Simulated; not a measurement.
# CH4B2O2: a spread of methods and bases, part 2 of 2

Gaussian basis; the settings change from run to run. The steps go on from the part before.

**7. PBE/def2-TZVP**

This run has multiplicity 3, coordinates scaled by 0.92, D3(BJ) with three-body dispersion.

Contents of in.yaml:

```yaml
crystal:
  periodic: [false, false, false]
  atoms:
    - {symbol: B, position_ang: [1.658297, -0.065623, -0.927047]}
    - {symbol: O, position_ang: [1.025141, -0.147646, 0.153047]}
    - {symbol: B, position_ang: [-0.197851, 0.021662, 0.301997]}
    - {symbol: C, position_ang: [-1.410869, -0.065181, 0.957298]}
    - {symbol: O, position_ang: [-1.141322, 0.551743, -0.270312]}
    - {symbol: H, position_ang: [2.753902, -0.133940, -0.869085]}
    - {symbol: H, position_ang: [1.111238, 0.055009, -1.876026]}
    - {symbol: H, position_ang: [-1.695072, 0.591204, 1.655408]}
    - {symbol: H, position_ang: [-2.022043, -0.849824, 0.858988]}
basis:
  gaussian: {orbitals: def2-TZVP}
magnetization: {spin_polarized: true, initial_magnetization: 2}
hamiltonian: {xc: {name: PBE}, dispersion: d3bjatm}
```

Run with:

```
dft run in.yaml --threads 2 --pin off --events-out ev --progress --plain --max-ram 4352MiB
```

Output:

```text
Functional definition: PBE
  name "PBE"
  cite "Perdew, Burke & Ernzerhof, Phys. Rev. Lett. 77, 3865 (1996) doi:10.1103/PhysRevLett.77.3865"
  parent pbe
  parameter kappa = 0.804
  parameter beta = 0.06672455060314922
  exchange = pbe_x(kappa = kappa, mu = beta*pi^2/3)
  correlation = pbe_c(beta = beta)
996 factors; their error is unknown
mean field evaluation 1: about -6525.7683 eV, gradient 5.5e1 eV
mean field evaluation 2: about -6506.2059 eV, gradient 8.5e1 eV
mean field evaluation 4: about -6533.8630 eV, gradient 2.1e1 eV
mean field evaluation 8: about -6537.5226 eV, gradient 1.8e0 eV
mean field evaluation 16: about -6537.5327 eV, gradient 1.0e-3 eV
mean field evaluation 32: about -6537.0762 eV, gradient 7.3e-1 eV
mean field -6537.53266383 eV, -240.2498940970 hartree, gradient 1.3e-5 eV, S^2 2.002404; 3 other end points of the search recorded, 0 dependent functions left out
reference -6537.53271076 eV, -240.2498958215 hartree; 19, 17 occupied and 160, 162 virtual orbitals, 996 factors
Total energy: -6537.67133856 eV, -240.2549902994 hartree
```

It took 5.5 s on 2 threads of Intel Xeon at 2.60GHz, shared host; peak memory 0.42 GiB.

⟨S²⟩ 2.002.

**8. B97M-V/def2-mTZVPP**

Set apart from the defaults: density fitting with cc-pVTZ-jkfit, finite nuclei, the search for lower states set to off.

Contents of in.yaml:

```yaml
crystal:
  periodic: [false, false, false]
  atoms:
    - {symbol: B, position_ang: [1.802496, -0.071330, -1.007660]}
    - {symbol: O, position_ang: [1.114284, -0.160485, 0.166355]}
    - {symbol: B, position_ang: [-0.215056, 0.023546, 0.328258]}
    - {symbol: C, position_ang: [-1.533553, -0.070848, 1.040541]}
    - {symbol: O, position_ang: [-1.240568, 0.599720, -0.293818]}
    - {symbol: H, position_ang: [2.993372, -0.145587, -0.944657]}
    - {symbol: H, position_ang: [1.207868, 0.059792, -2.039159]}
    - {symbol: H, position_ang: [-1.842470, 0.642614, 1.799357]}
    - {symbol: H, position_ang: [-2.197872, -0.923722, 0.933683]}
basis:
  gaussian: {orbitals: def2-mTZVPP, fitting: {mean_field: cc-pVTZ-jkfit}, nuclear_model: gaussian}
hamiltonian: {xc: {name: B97M-V}}
scf: {lower_state_search: off}
```

The command is unchanged.

Output (excerpt; [...] marks lines left out):

```text
Functional definition: B97M-V
  name "B97M-V"
  cite "Mardirossian & Head-Gordon, J. Chem. Phys. 142, 074111 (2015) doi:10.1063/1.4907719"
  cite "Becke, J. Chem. Phys. 107, 8554 (1997) doi:10.1063/1.475007"
  cite "Vydrov & Van Voorhis, J. Chem. Phys. 133, 244103 (2010) doi:10.1063/1.3521275"
  # Of w^i u^j: cxij and so on, Table III.
[...]
  gx(w, u) = cx00 + cx01*u + cx02*u^2 + (cx10 + cx11*u)*w
  gss(w, u) = css00 + css02*u^2 + css10*w + (css32*w^3 + css42*w^4)*u^2
  gos(w, u) = cos00 + cos01*u + cos03*u^3 + cos10*w + cos32*w^3*u^2
[...]
      + integral(e_c_pw_mod_opposite_spin*gos(b97_w_opposite, b97_u_opposite)) + vv10(b, c)
[...]
515 factors; integrals over basis functions are off by at most 2.9e-1 eV
[...]
mean field -6552.09354625 eV, -240.7849966560 hartree, gradient 3.6e-6 eV, S^2 0.000000; 0 other end points of the search recorded, 0 dependent functions left out
reference -6552.09361346 eV, -240.7849991261 hartree; 18, 18 occupied and 107, 107 virtual orbitals, 515 factors
Total energy: -6552.09361346 eV, -240.7849991261 hartree
Checks for a lower state left out: stability, starts, cluster_reference, orbital_swaps, neighbouring_geometries, increment
```

Run time: 2.2 s. Hardware: 2 threads of Intel Xeon at 2.60GHz, shared host; peak memory 0.42 GiB.

**9. wB97X/STO-3G**

Set apart from the defaults: multiplicity 3, atoms shaken by 0.08 Å, a point charge of 2.00 e beside it.

Contents of in.yaml:

```yaml
crystal:
  periodic: [false, false, false]
  atoms:
    - {symbol: B, position_ang: [1.816897, -0.202623, -0.961151]}
    - {symbol: O, position_ang: [1.154259, -0.269052, 0.190804]}
    - {symbol: B, position_ang: [-0.217742, -0.079142, 0.423150]}
    - {symbol: C, position_ang: [-1.486356, 0.036902, 1.111376]}
    - {symbol: O, position_ang: [-1.206837, 0.813636, -0.357300]}
    - {symbol: H, position_ang: [2.990316, -0.152804, -0.913904]}
    - {symbol: H, position_ang: [1.183417, -0.015472, -2.071077]}
    - {symbol: H, position_ang: [-1.853637, 0.504991, 1.850832]}
    - {symbol: H, position_ang: [-2.179068, -0.954061, 0.997606]}
basis:
  gaussian: {orbitals: STO-3G, point_charges: [{charge: 2.00, position_ang: [7.132, 0.166, -0.809]}]}
magnetization: {spin_polarized: true, initial_magnetization: 2}
hamiltonian: {xc: {name: wB97X}}
output: {forces: true}
```

The command is unchanged.

Output (excerpt; [...] marks lines left out):

```text
Functional definition: wB97X
  name "wB97X"
  cite "Chai & Head-Gordon, J. Chem. Phys. 128, 084106 (2008) doi:10.1063/1.2834918"
  cite "Becke, J. Chem. Phys. 107, 8554 (1997) doi:10.1063/1.475007"
[...]
  # The coefficients of nought are those of the uniform gas.
[...]
      + exact_x_lr(omega)
[...]
      + integral(e_c_pw_opposite_spin*poly(b97_u_opposite, 1, cos1, cos2, cos3, cos4))
405 factors; integrals over basis functions are off by at most 1.1e-4 eV
146 factors; integrals over basis functions are off by at most 2.3e-6 eV
[...]
mean field -6457.05039414 eV, -237.2922252388 hartree, gradient 9.8e-6 eV, S^2 2.029621; 4 other end points of the search recorded, 0 dependent functions left out
[...]
reference -6457.05037669 eV, -237.2922245974 hartree; 19, 17 occupied and 10, 12 virtual orbitals, 405 factors
Total energy: -6457.05037669 eV, -237.2922245974 hartree
Atom 0 at     1.816897    -0.202623    -0.961151 Å, force    -1.265870     1.036021    -3.023451 eV/Å
Atom 1 at     1.154259    -0.269052     0.190804 Å, force    -1.707660     0.291660     1.268431 eV/Å
Atom 2 at    -0.217742    -0.079142     0.423150 Å, force     5.489305    -1.761329    -0.854202 eV/Å
Atom 3 at    -1.486356     0.036902     1.111376 Å, force     1.022599    -7.131255    -8.360141 eV/Å
Atom 4 at    -1.206837     0.813636    -0.357300 Å, force    -2.640990    -0.206210     1.905610 eV/Å
Atom 5 at     2.990316    -0.152804    -0.913904 Å, force     0.232196    -0.320293    -0.013091 eV/Å
Atom 6 at     1.183417    -0.015472    -2.071077 Å, force     1.593329    -0.427207     2.339672 eV/Å
Atom 7 at    -1.853637     0.504991     1.850832 Å, force    -3.643368     6.008129     7.006066 eV/Å
Atom 8 at    -2.179068    -0.954061     0.997606 Å, force     1.172764     2.539542    -0.247461 eV/Å
Dipole moment:    -1.122562     0.103562     0.430300 e Å
```

It took 4.9 s on 2 threads of Intel Xeon at 2.60GHz, shared host; peak memory 0.42 GiB.

Largest force 11.036 eV/Å, dipole 5.80 D, ⟨S²⟩ 2.030.

**10. rPW86-PBE/6-31G***

This run has coordinates scaled by 0.92, rVV10 dispersion, high accuracy.

Contents of in.yaml:

```yaml
crystal:
  periodic: [false, false, false]
  atoms:
    - {symbol: B, position_ang: [1.658297, -0.065623, -0.927047]}
    - {symbol: O, position_ang: [1.025141, -0.147646, 0.153047]}
    - {symbol: B, position_ang: [-0.197851, 0.021662, 0.301997]}
    - {symbol: C, position_ang: [-1.410869, -0.065181, 0.957298]}
    - {symbol: O, position_ang: [-1.141322, 0.551743, -0.270312]}
    - {symbol: H, position_ang: [2.753902, -0.133940, -0.869085]}
    - {symbol: H, position_ang: [1.111238, 0.055009, -1.876026]}
    - {symbol: H, position_ang: [-1.695072, 0.591204, 1.655408]}
    - {symbol: H, position_ang: [-2.022043, -0.849824, 0.858988]}
basis:
  gaussian: {orbitals: "6-31G*"}
hamiltonian: {xc: {name: rPW86-PBE}, dispersion: rvv10}
accuracy: high
```

Launched as before.

Output (excerpt; [...] marks lines left out):

```text
Functional definition: rPW86-PBE+rVV10
  name "rPW86-PBE+rVV10"
  cite "Murray, Lee & Langreth, J. Chem. Theory Comput. 5, 2754 (2009) doi:10.1021/ct900365q"
  cite "Perdew, Burke & Ernzerhof, Phys. Rev. Lett. 77, 3865 (1996) doi:10.1103/PhysRevLett.77.3865"
  cite "Vydrov & Van Voorhis, J. Chem. Phys. 133, 244103 (2010) doi:10.1063/1.3521275"
  cite "Sabatini, Gorni & de Gironcoli, Phys. Rev. B 87, 041108(R) (2013) doi:10.1103/PhysRevB.87.041108"
  parent "pbe"
[...]
1876 factors; integrals over basis functions are off by at most 3.1e-9 eV
[...]
mean field -6557.38514966 eV, -240.9794594946 hartree, gradient 4.8e-8 eV, S^2 0.000000; 0 other end points of the search recorded, 0 dependent functions left out
reference -6557.38515941 eV, -240.9794598529 hartree; 18, 18 occupied and 65, 65 virtual orbitals, 1876 factors
Total energy: -6557.38515941 eV, -240.9794598529 hartree
```

Wall time 13 s (2 threads of Intel Xeon at 2.60GHz, shared host); peak memory 0.42 GiB.

**11. The runs in one table**

```
               level  charge  multiplicity              geometry  functions  energy (eV)   time
       r2SCAN0/6-31G       0             1                shaken         53    -6542.923  3.7 s
r2SCAN0/x2c-TZVPPall       0             1               relaxed        211    -6552.202    3 s
  r2SCAN0/def2-TZVPP       0             1               relaxed        211    -6548.586   22 s
 r2SCAN50/def2-mTZVP       0             1               relaxed        117    -6547.469    3 s
       PBE0/def2-SVP       0             1               relaxed         90    -6541.138  1.4 s
       PBE/def2-TZVP       0             3                scaled        179    -6537.671  5.5 s
  B97M-V/def2-mTZVPP       0             1               relaxed        125    -6552.094  2.2 s
        wB97X/STO-3G       0             3  shaken, point charge         29    -6457.050  4.9 s
    rPW86-PBE/6-31G*       0             1                scaled         83    -6557.385   13 s
```

**12. Summary of results**

The summary covers parts 1 to 2.

```
                                         quantity                     value
                                             runs                         9
                                         quickest      PBE0/def2-SVP, 1.4 s
                                          slowest  r2SCAN0/def2-TZVPP, 22 s
spread of total energies, same state and geometry                   11.1 eV
                  dipole, same state and geometry            1.02 to 1.07 D
```

**Reading.** Run time spans a factor of 15, from PBE0/def2-SVP to r2SCAN0/def2-TZVPP. The jobs differ in tasks and options as well as level. The totals spread over 11 eV; they can't be compared across methods or bases. At that geometry and state the dipole changes by 5 % between the lowest and highest value.
